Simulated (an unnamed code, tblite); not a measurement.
# The cluster Ni₂H₃+: spin-state energies by level

Aim: set other spin states of the cluster Ni₂H₃+ against its singlet, on many levels of theory.

Program: unnamed code, Gaussian basis. Level of theory: as each input shows. These are calculated values, not measurements.

Levels to be run: triplet, relaxed (GFN1-xTB, GFN2-xTB, PBE0-D4/def2-TZVP, PBE-D4/def2-TZVP, r2SCAN-D4/def2-TZVP, PBE-QIDH/def2-TZVP, HF/def2-TZVP, r2SCAN0-D4/def2-TZVP, CAM-B3LYP-D4/def2-TZVP, LC-ωPBE/def2-TZVP, RPA/def2-TZVP); quintet, relaxed (GFN1-xTB, GFN2-xTB, PBE0-D4/def2-TZVP, PBE-D4/def2-TZVP, r2SCAN-D4/def2-TZVP, PBE-QIDH/def2-TZVP, HF/def2-TZVP, r2SCAN0-D4/def2-TZVP, CAM-B3LYP-D4/def2-TZVP, LC-ωPBE/def2-TZVP, RPA/def2-TZVP); broken-symmetry singlet, at the geometry of the singlet (PBE0-D4/def2-TZVP, PBE-D4/def2-TZVP, r2SCAN-D4/def2-TZVP); the singlet's energies come from earlier runs.

2 further runs of the same task are left out: 1 that didn't finish, 1 set aside as unsound or not needed.

### 1 The relaxed structure

The geometry is that of the singlet, from an earlier relaxation (PBE0-D4/def2-TZVP). At that level it is the lowest of the isomers that a small search found.

5 atoms, charge 1, spin multiplicity 1.

Atoms are counted from 1 here; the program's logs count them from 0.

Bond lengths: Ni1–Ni2 2.300 Å, Ni1–H3 1.553 Å, Ni1–H4 1.553 Å, Ni1–H5 1.553 Å, Ni2–H3 1.553 Å, Ni2–H4 1.553 Å, Ni2–H5 1.553 Å. Angles: Ni2–Ni1–H3 42.2°, Ni2–Ni1–H4 42.2°, Ni2–Ni1–H5 42.2°, H3–Ni1–H4 71.2°, H3–Ni1–H5 71.2°, H4–Ni1–H5 71.2°, Ni1–Ni2–H3 42.2°, Ni1–Ni2–H4 42.2°, Ni1–Ni2–H5 42.2°, H3–Ni2–H4 71.2°, H3–Ni2–H5 71.2°, H4–Ni2–H5 71.2°, Ni1–H3–Ni2 95.5°, Ni1–H4–Ni2 95.5°, Ni1–H5–Ni2 95.5°.

No spin-orbit coupling is included. The ion is computed in the gas phase, without counter-ions or solvent.

### 2 Relaxing the triplet

Contents of in.yaml:

```yaml
crystal:
  periodic: [false, false, false]
  atoms:
    - {symbol: Ni, position_ang: [-1.057919, -0.187438, 0.409396]}
    - {symbol: Ni, position_ang: [1.057875, 0.187513, -0.409474]}
    - {symbol: H, position_ang: [-0.201396, 1.023220, -0.051801]}
    - {symbol: H, position_ang: [0.408842, -0.408145, 0.869633]}
    - {symbol: H, position_ang: [-0.207402, -0.615148, -0.817754]}
basis:
  gaussian: {orbitals: def2-TZVP}
total_charge: 1
magnetization: {spin_polarized: true, initial_magnetization: 2}
hamiltonian: {xc: pbe0, dispersion: d4}
scf: {omitted_lower_state_checks: [starts]}
output: {orbitals: {seedname: orbitals}}
relax: {f_tol: 0.02, max_steps: 100}
```

Launch:

```bash
> dft run in.yaml --threads 4 --pin off --events-out ev --progress --plain --max-ram 3916MiB
```

Output:

```text
Functional definition: PBE0
  name "PBE0"
  cite "Adamo & Barone, J. Chem. Phys. 110, 6158 (1999) doi:10.1063/1.478522"
  cite "Perdew, Burke & Ernzerhof, Phys. Rev. Lett. 77, 3865 (1996) doi:10.1103/PhysRevLett.77.3865"
  parent pbe
  parameter a = 0.25
  parameter kappa = 0.804
  parameter beta = 0.06672455060314922
  exchange = (1 - a)*pbe_x(kappa = kappa, mu = beta*pi^2/3) + a*exact_x
  correlation = pbe_c(beta = beta)
these checks for a lower state are left out or cut short: starts
1121 factors; integrals over basis functions are off by at most 2.4e-4 eV
mean field evaluation 1: about -82067.4258 eV, gradient 1.6e2 eV
mean field evaluation 2: about -80947.0765 eV, gradient 5.4e2 eV
mean field evaluation 4: about -82108.0939 eV, gradient 3.8e1 eV
mean field evaluation 8: about -82110.3408 eV, gradient 2.7e1 eV
mean field evaluation 16: about -82111.9949 eV, gradient 2.7e0 eV
mean field evaluation 32: about -82113.2504 eV, gradient 4.2e-2 eV
mean field -82113.25094705 eV, -3017.6063139437 hartree, gradient 8.8e-9 eV, S^2 2.083143; 0 other end points of the search recorded, 0 dependent functions left out
the calculation of the forces begins
reference -82113.25097410 eV, -3017.6063149378 hartree; 30, 28 occupied and 78, 80 virtual orbitals, 1121 factors
relax step   1: F+E_penalty+E_count = -82113.30800230 eV  Δ(F+E_penalty+E_count) = +0.000e0 eV  max|allowed force component| = 2.404e0 eV/Å  Δτ_max = 0.0000 Å  (331 SCF iters, accepted)
these checks for a lower state are left out or cut short: starts, cluster_reference, orbital_swaps, neighbouring_geometries, increment
1121 factors; integrals over basis functions are off by at most 2.8e-4 eV
mean field evaluation 64: about -82113.9117 eV, gradient 1.0e-2 eV
mean field -82113.91167046 eV, -3017.6305950810 hartree, gradient 5.5e-8 eV, S^2 2.013647; 0 other end points of the search recorded, 0 dependent functions left out
the calculation of the forces begins
reference -82113.91169801 eV, -3017.6305960933 hartree; 30, 28 occupied and 78, 80 virtual orbitals, 1121 factors
relax step   2: F+E_penalty+E_count = -82113.96825541 eV  Δ(F+E_penalty+E_count) = -6.603e-1 eV  max|allowed force component| = 1.010e0 eV/Å  Δτ_max = 0.1999 Å  (228 SCF iters, accepted)
these checks for a lower state are left out or cut short: starts, cluster_reference, orbital_swaps, neighbouring_geometries, increment
1121 factors; integrals over basis functions are off by at most 3.7e-4 eV
mean field -82114.12944895 eV, -3017.6385982929 hartree, gradient 1.9e-5 eV, S^2 2.013590; 0 other end points of the search recorded, 0 dependent functions left out
the calculation of the forces begins
reference -82114.12947719 eV, -3017.6385993306 hartree; 30, 28 occupied and 78, 80 virtual orbitals, 1121 factors
relax step   3: F+E_penalty+E_count = -82114.18609302 eV  Δ(F+E_penalty+E_count) = -2.178e-1 eV  max|allowed force component| = 1.010e-1 eV/Å  Δτ_max = 0.1969 Å  (93 SCF iters, accepted)
[... from here on, the SCF cycles and remarks between the steps are left out ...]
relax step   4: F+E_penalty+E_count = -82114.19224821 eV  Δ(F+E_penalty+E_count) = -6.155e-3 eV  max|allowed force component| = 4.507e-2 eV/Å  Δτ_max = 0.0477 Å  (83 SCF iters, accepted)
relax step   5: F+E_penalty+E_count = -82114.19244184 eV  Δ(F+E_penalty+E_count) = -1.936e-4 eV  max|allowed force component| = 1.765e-2 eV/Å  Δτ_max = 0.0044 Å  (80 SCF iters, accepted)
relax step   6: F+E_penalty+E_count = -82114.19254130 eV  Δ(F+E_penalty+E_count) = -9.946e-5 eV  max|allowed force component| = 1.194e-2 eV/Å  Δτ_max = 0.0052 Å  (78 SCF iters, accepted)
relax step   7: F+E_penalty+E_count = -82114.21550524 eV  Δ(F+E_penalty+E_count) = -2.296e-2 eV  max|allowed force component| = 5.447e-1 eV/Å  Δτ_max = 0.1911 Å  (100 SCF iters, accepted)
relax step   8: F+E_penalty+E_count = -82114.38373963 eV  Δ(F+E_penalty+E_count) = -1.682e-1 eV  max|allowed force component| = 6.955e-1 eV/Å  Δτ_max = 0.1957 Å  (96 SCF iters, accepted)
relax step   9: F+E_penalty+E_count = -82114.71045323 eV  Δ(F+E_penalty+E_count) = -3.267e-1 eV  max|allowed force component| = 7.040e-1 eV/Å  Δτ_max = 0.1953 Å  (89 SCF iters, accepted)
relax step  10: F+E_penalty+E_count = -82114.88669079 eV  Δ(F+E_penalty+E_count) = -1.762e-1 eV  max|allowed force component| = 6.382e-1 eV/Å  Δτ_max = 0.1416 Å  (99 SCF iters, accepted)
relax step  11: F+E_penalty+E_count = -82115.00836384 eV  Δ(F+E_penalty+E_count) = -1.217e-1 eV  max|allowed force component| = 9.534e-1 eV/Å  Δτ_max = 0.1924 Å  (101 SCF iters, accepted)
relax step  12: F+E_penalty+E_count = -82115.03316433 eV  Δ(F+E_penalty+E_count) = -2.480e-2 eV  max|allowed force component| = 2.802e-1 eV/Å  Δτ_max = 0.1237 Å  (102 SCF iters, accepted)
relax step  13: F+E_penalty+E_count = -82115.05385326 eV  Δ(F+E_penalty+E_count) = -2.069e-2 eV  max|allowed force component| = 1.598e-1 eV/Å  Δτ_max = 0.1446 Å  (109 SCF iters, accepted)
relax step  14: F+E_penalty+E_count = -82115.05764818 eV  Δ(F+E_penalty+E_count) = -3.795e-3 eV  max|allowed force component| = 9.980e-2 eV/Å  Δτ_max = 0.0292 Å  (97 SCF iters, accepted)
relax step  15: F+E_penalty+E_count = -82115.10814079 eV  Δ(F+E_penalty+E_count) = -5.049e-2 eV  max|allowed force component| = 2.669e-1 eV/Å  Δτ_max = 0.1120 Å  (109 SCF iters, accepted)
relax step  16: F+E_penalty+E_count = -82115.26294374 eV  Δ(F+E_penalty+E_count) = -1.548e-1 eV  max|allowed force component| = 3.100e-1 eV/Å  Δτ_max = 0.1993 Å  (134 SCF iters, accepted)
relax step  17: F+E_penalty+E_count = -82115.34912731 eV  Δ(F+E_penalty+E_count) = -8.618e-2 eV  max|allowed force component| = 6.441e-1 eV/Å  Δτ_max = 0.1960 Å  (231 SCF iters, accepted)
relax step  18: F+E_penalty+E_count = -82115.45901638 eV  Δ(F+E_penalty+E_count) = -1.099e-1 eV  max|allowed force component| = 2.126e-1 eV/Å  Δτ_max = 0.1954 Å  (297 SCF iters, accepted)
relax step  19: F+E_penalty+E_count = -82115.50811033 eV  Δ(F+E_penalty+E_count) = -4.909e-2 eV  max|allowed force component| = 2.964e-1 eV/Å  Δτ_max = 0.1973 Å  (271 SCF iters, accepted)
relax step  20: F+E_penalty+E_count = -82115.56094076 eV  Δ(F+E_penalty+E_count) = -5.283e-2 eV  max|allowed force component| = 4.034e-1 eV/Å  Δτ_max = 0.1653 Å  (379 SCF iters, accepted)
relax step  21: F+E_penalty+E_count = -82115.65586250 eV  Δ(F+E_penalty+E_count) = -9.492e-2 eV  max|allowed force component| = 2.775e-1 eV/Å  Δτ_max = 0.1948 Å  (322 SCF iters, accepted)
relax step  22: F+E_penalty+E_count = -82115.70004094 eV  Δ(F+E_penalty+E_count) = -4.418e-2 eV  max|allowed force component| = 3.479e-1 eV/Å  Δτ_max = 0.2000 Å  (349 SCF iters, accepted)
relax step  23: F+E_penalty+E_count = -82115.67799060 eV  Δ(F+E_penalty+E_count) = +2.205e-2 eV  max|allowed force component| = 1.114e0 eV/Å  Δτ_max = 0.1709 Å  (295 SCF iters, rejected (line search))
relax step  24: F+E_penalty+E_count = -82115.71937222 eV  Δ(F+E_penalty+E_count) = -1.933e-2 eV  max|allowed force component| = 1.900e-1 eV/Å  Δτ_max = 0.0855 Å  (282 SCF iters, accepted)
relax step  25: F+E_penalty+E_count = -82115.72997964 eV  Δ(F+E_penalty+E_count) = -1.061e-2 eV  max|allowed force component| = 1.289e-1 eV/Å  Δτ_max = 0.1000 Å  (290 SCF iters, accepted)
relax step  26: F+E_penalty+E_count = -82115.73849988 eV  Δ(F+E_penalty+E_count) = -8.520e-3 eV  max|allowed force component| = 3.205e-2 eV/Å  Δτ_max = 0.1500 Å  (318 SCF iters, accepted)
these checks for a lower state are left out or cut short: starts, cluster_reference, orbital_swaps, neighbouring_geometries, increment
1121 factors; integrals over basis functions are off by at most 4.7e-4 eV
mean field -82115.68911806 eV, -3017.6959150757 hartree, gradient 1.9e-8 eV, S^2 2.008795; 0 other end points of the search recorded, 0 dependent functions left out
the calculation of the forces begins
reference -82115.68915214 eV, -3017.6959163279 hartree; 30, 28 occupied and 78, 80 virtual orbitals, 1121 factors
relax step  27: F+E_penalty+E_count = -82115.73952950 eV  Δ(F+E_penalty+E_count) = -1.030e-3 eV  max|allowed force component| = 1.656e-2 eV/Å  Δτ_max = 0.0484 Å  (265 SCF iters, accepted)
these checks for a lower state are left out or cut short: starts
1121 factors; integrals over basis functions are off by at most 4.7e-4 eV
mean field -82115.68911806 eV, -3017.6959150757 hartree, gradient 1.9e-8 eV, S^2 2.008795; 0 other end points of the search recorded, 0 dependent functions left out
the calculation of the forces begins
reference -82115.68915214 eV, -3017.6959163279 hartree; 30, 28 occupied and 78, 80 virtual orbitals, 1121 factors
Total energy: -82115.73956357 eV, -3017.6977689138 hartree
Atom 0 at    -1.650403     1.426197     0.831222 Å, force     0.011090     0.005033    -0.009679 eV/Å
Atom 1 at     0.187786     0.017259    -0.160442 Å, force     0.005800     0.003457     0.002370 eV/Å
Atom 2 at    -0.429902     1.505347    -0.158093 Å, force    -0.016563    -0.008586     0.011042 eV/Å
Atom 3 at     0.693564    -1.615502     0.014616 Å, force    -0.005256     0.006425    -0.002046 eV/Å
Atom 4 at     1.198954    -1.333300    -0.527303 Å, force     0.004930    -0.006330    -0.001687 eV/Å
Dipole moment:    -0.062346    -0.265274     0.136896 e Å
Checks for a lower state left out: starts
```

It took 4.1 min on 4 threads of Arm Neoverse V2, shared host.

Along the way: (the energy doesn't fall at every step)

```
step  energy from step 1 (eV)  largest force component (eV/Å)
   1                   0.0000                          2.4039
   2                  -0.6603                          1.0105
   3                  -0.8781                          0.1010
   4                  -0.8842                          0.0451
   5                  -0.8844                          0.0177
   6                  -0.8845                          0.0119
   7                  -0.9075                          0.5447
   8                  -1.0757                          0.6955
   9                  -1.4025                          0.7040
  10                  -1.5787                          0.6382
  11                  -1.7004                          0.9534
  12                  -1.7252                          0.2802
  13                  -1.7459                          0.1598
  14                  -1.7496                          0.0998
  15                  -1.8001                          0.2669
  16                  -1.9549                          0.3100
  17                  -2.0411                          0.6441
  18                  -2.1510                          0.2126
  19                  -2.2001                          0.2964
  20                  -2.2529                          0.4034
  21                  -2.3479                          0.2775
  22                  -2.3920                          0.3479
  23                  -2.3700                          1.1136
  24                  -2.4114                          0.1900
  25                  -2.4220                          0.1289
  26                  -2.4305                          0.0321
  27                  -2.4315                          0.0166
```

The force was under the threshold of 0.02 eV/Å already at step 5, but the program went on to step 27.

Distances of close pairs at the start and the end, largest changes first:

```
   bond  before (Å)  after (Å)  change (Å)
 Ni1–H5       1.553      4.193      +2.640
 Ni1–H4       1.553      3.926      +2.373
  H4–H5       1.808      0.793      -1.015
Ni1–Ni2       2.300      2.519      +0.220
 Ni2–H5       1.553      1.727      +0.174
 Ni2–H4       1.553      1.718      +0.165
 Ni2–H3       1.553      1.611      +0.058
 Ni1–H3       1.553      1.573      +0.020
```

Contacts that opened: Ni1–H4 1.55 to 3.93 Å, Ni1–H5 1.55 to 4.19 Å.

### 3 Triplet, GFN1-xTB

Tight binding, by tblite at 300 K electronic temperature and without a spin-polarisation term:

```python
tblite.interface.Calculator('GFN1-xTB', numbers, positions, charge=1, uhf=2).singlepoint()
```

Energy -250.2784 eV.

### 4 Triplet, GFN2-xTB

Tight binding, by tblite at 300 K electronic temperature and without a spin-polarisation term:

```python
tblite.interface.Calculator('GFN2-xTB', numbers, positions, charge=1, uhf=2).singlepoint()
```

Energy -289.0250 eV.

### 5 Triplet, PBE0-D4/def2-TZVP

start.molden holds the orbitals of an earlier run on this state, given as this run's starting guess.

Contents of in.yaml:

```yaml
crystal:
  periodic: [false, false, false]
  atoms:
    - {symbol: Ni, position_ang: [-1.650403, 1.426197, 0.831222]}
    - {symbol: Ni, position_ang: [0.187786, 0.017259, -0.160442]}
    - {symbol: H, position_ang: [-0.429902, 1.505347, -0.158093]}
    - {symbol: H, position_ang: [0.693564, -1.615502, 0.014616]}
    - {symbol: H, position_ang: [1.198954, -1.333300, -0.527303]}
basis:
  gaussian: {orbitals: def2-TZVP, initial_orbitals: start.molden}
total_charge: 1
magnetization: {spin_polarized: true, initial_magnetization: 2}
hamiltonian: {xc: pbe0, dispersion: d4}
output: {orbitals: {seedname: orbitals}}
```

Same command.

Output, cut to the lines that bear on the results:

```text
Functional definition: PBE0
  name "PBE0"
  cite "Adamo & Barone, J. Chem. Phys. 110, 6158 (1999) doi:10.1063/1.478522"
  cite "Perdew, Burke & Ernzerhof, Phys. Rev. Lett. 77, 3865 (1996) doi:10.1103/PhysRevLett.77.3865"
  parent pbe
[...]
1026 factors; integrals over basis functions are off by at most 1.0e-3 eV
[...]
mean field -82115.68909544 eV, -3017.6959142443 hartree, gradient 4.2e-6 eV, S^2 2.008795; 7 other end points of the search recorded, 0 dependent functions left out
reference -82115.68912952 eV, -3017.6959154966 hartree; 30, 28 occupied and 78, 80 virtual orbitals, 1026 factors
Total energy: -82115.73954095 eV, -3017.6977680826 hartree
```

Run time: 12 s. Hardware: 4 threads of Arm Neoverse V2, shared host.

Report: HOMO -11.85 eV, LUMO -7.35 eV (over both spins); ⟨S²⟩ 2.009 (pure: 2.00).

### 6 Triplet, PBE-D4/def2-TZVP

in.yaml, as its differences from that of step 5:

```diff
@@ -12,3 +12,4 @@
 magnetization: {spin_polarized: true, initial_magnetization: 2}
-hamiltonian: {xc: pbe0, dispersion: d4}
+hamiltonian: {xc: pbe, dispersion: d4}
+scf: {omitted_lower_state_checks: [starts]}
 output: {orbitals: {seedname: orbitals}}
```

The command is unchanged.

Output, cut to the lines that bear on the results:

```text
Functional definition: PBE
  name "PBE"
  cite "Perdew, Burke & Ernzerhof, Phys. Rev. Lett. 77, 3865 (1996) doi:10.1103/PhysRevLett.77.3865"
  parent pbe
[...]
1026 factors; their error is unknown
[...]
mean field -82115.89856355 eV, -3017.7036120553 hartree, gradient 2.2e-6 eV, S^2 2.017312; 0 other end points of the search recorded, 0 dependent functions left out
reference -82115.89860918 eV, -3017.7036137323 hartree; 30, 28 occupied and 78, 80 virtual orbitals, 1026 factors
Total energy: -82115.95850070 eV, -3017.7058147048 hartree
Checks for a lower state left out: starts
```

Run time: 18 s. Hardware: 4 threads of Arm Neoverse V2, shared host.

HOMO -10.67 eV, LUMO -10.52 eV (over both spins); ⟨S²⟩ 2.017 (pure: 2.00).

### 7 Triplet, r2SCAN-D4/def2-TZVP

in.yaml, as its differences from that of step 6:

```diff
@@ -12,3 +12,3 @@
 magnetization: {spin_polarized: true, initial_magnetization: 2}
-hamiltonian: {xc: pbe, dispersion: d4}
+hamiltonian: {xc: r2scan, dispersion: d4}
 scf: {omitted_lower_state_checks: [starts]}
```

Same command.

Output, cut to the lines that bear on the results:

```text
Functional definition: r2SCAN
  name "r2SCAN"
  cite "Furness, Kaplan, Ning, Perdew & Sun, J. Phys. Chem. Lett. 11, 8208 (2020) doi:10.1021/acs.jpclett.0c02405"
  cite "Furness, Kaplan, Ning, Perdew & Sun, J. Phys. Chem. Lett. 11, 9248 (2020) doi:10.1021/acs.jpclett.0c03077"
  parent r2scan
[...]
1026 factors; their error is unknown
[...]
mean field -82127.86776927 eV, -3018.1434722525 hartree, gradient 4.5e-6 eV, S^2 2.015844; 0 other end points of the search recorded, 0 dependent functions left out
reference -82127.86778831 eV, -3018.1434729521 hartree; 30, 28 occupied and 78, 80 virtual orbitals, 1026 factors
Total energy: -82127.88045639 eV, -3018.1439384956 hartree
Checks for a lower state left out: starts
```

Wall time 12 s (4 threads of Arm Neoverse V2, shared host).

Report: HOMO -10.19 eV, LUMO -9.49 eV (over both spins); ⟨S²⟩ 2.016 (pure: 2.00).

### 8 Triplet, PBE-QIDH/def2-TZVP

in.yaml, as its differences from that of step 7:

```diff
@@ -12,4 +12,3 @@
 magnetization: {spin_polarized: true, initial_magnetization: 2}
-hamiltonian: {xc: r2scan, dispersion: d4}
+hamiltonian: {xc: {name: PBE-QIDH}}
 scf: {omitted_lower_state_checks: [starts]}
-output: {orbitals: {seedname: orbitals}}
```

The command is unchanged.

Output, cut to the lines that bear on the results:

```text
Functional definition: PBE-QIDH
  name "PBE-QIDH"
  cite "Brémond, Sancho-García, Pérez-Jiménez & Adamo, J. Chem. Phys. 141, 031101 (2014) doi:10.1063/1.4890314"
  cite "Perdew, Burke & Ernzerhof, Phys. Rev. Lett. 77, 3865 (1996) doi:10.1103/PhysRevLett.77.3865"
[...]
1026 factors; integrals over basis functions are off by at most 1.0e-3 eV
[...]
mean field -82092.55877965 eV, -3016.8458908172 hartree, gradient 2.4e-6 eV, S^2 2.012138; 0 other end points of the search recorded, 0 dependent functions left out
10 core orbitals not correlated: weight in the atoms' cores, before any rotation towards them, 1.000 or more for the frozen orbitals, at most 0.000 for the correlated occupied ones
reference -82092.55879364 eV, -3016.8458913315 hartree; 20, 18 occupied and 78, 80 virtual orbitals, 1026 factors
second order -39.63230081 eV of doubles, -0.00000000 eV of singles
Total energy: -82105.76956058 eV, -3017.3313780619 hartree
Checks for a lower state left out: starts
```

Wall time 7.5 s (4 threads of Arm Neoverse V2, shared host).

⟨S²⟩ 2.012 (pure: 2.00).

### 9 Triplet, HF/def2-TZVP

in.yaml, as its differences from that of step 8:

```diff
@@ -12,3 +12,4 @@
 magnetization: {spin_polarized: true, initial_magnetization: 2}
-hamiltonian: {xc: {name: PBE-QIDH}}
+hamiltonian: {xc: hf}
 scf: {omitted_lower_state_checks: [starts]}
+output: {orbitals: {seedname: orbitals}}
```

The command is unchanged.

Output, cut to the lines that bear on the results:

```text
Functional definition: HF
  name "HF"
  cite "Fock, Z. Phys. 61, 126 (1930) doi:10.1007/BF01340294"
  parent pbe
[...]
1026 factors; integrals over basis functions are off by at most 1.0e-3 eV
[...]
mean field -82045.67467951 eV, -3015.1229319161 hartree, gradient 5.5e-6 eV, S^2 2.014376; 0 other end points of the search recorded, 0 dependent functions left out
reference -82045.67467951 eV, -3015.1229319161 hartree; 30, 28 occupied and 78, 80 virtual orbitals, 1026 factors
Total energy: -82045.67467951 eV, -3015.1229319161 hartree
Checks for a lower state left out: starts
```

Wall time 3.6 s (4 threads of Arm Neoverse V2, shared host).

From the report: HOMO -16.02 eV, LUMO -3.90 eV (over both spins); ⟨S²⟩ 2.014 (pure: 2.00).

### 10 Triplet, r2SCAN0-D4/def2-TZVP

in.yaml, as its differences from that of step 9:

```diff
@@ -12,3 +12,3 @@
 magnetization: {spin_polarized: true, initial_magnetization: 2}
-hamiltonian: {xc: hf}
+hamiltonian: {xc: {name: r2SCAN0}, dispersion: d4}
 scf: {omitted_lower_state_checks: [starts]}
```

Launched as before.

Output, cut to the lines that bear on the results:

```text
Functional definition: r2SCAN0
  name "r2SCAN0"
  cite "Bursch, Neugebauer, Ehlert & Grimme, J. Chem. Phys. 156, 134105 (2022) doi:10.1063/5.0086040"
  cite "Furness, Kaplan, Ning, Perdew & Sun, J. Phys. Chem. Lett. 11, 8208 (2020) doi:10.1021/acs.jpclett.0c02405"
  cite "Furness, Kaplan, Ning, Perdew & Sun, J. Phys. Chem. Lett. 11, 9248 (2020) doi:10.1021/acs.jpclett.0c03077"
  parent r2scan
[...]
1026 factors; integrals over basis functions are off by at most 1.0e-3 eV
[...]
mean field -82125.12781472 eV, -3018.0427807802 hartree, gradient 4.4e-6 eV, S^2 2.014699; 0 other end points of the search recorded, 0 dependent functions left out
reference -82125.12782969 eV, -3018.0427813302 hartree; 30, 28 occupied and 78, 80 virtual orbitals, 1026 factors
Total energy: -82125.14359710 eV, -3018.0433607717 hartree
Checks for a lower state left out: starts
```

Wall time 18 s (4 threads of Arm Neoverse V2, shared host).

Report: HOMO -11.76 eV, LUMO -6.98 eV (over both spins); ⟨S²⟩ 2.015 (pure: 2.00).

(Part 1 of 3 ends here.)
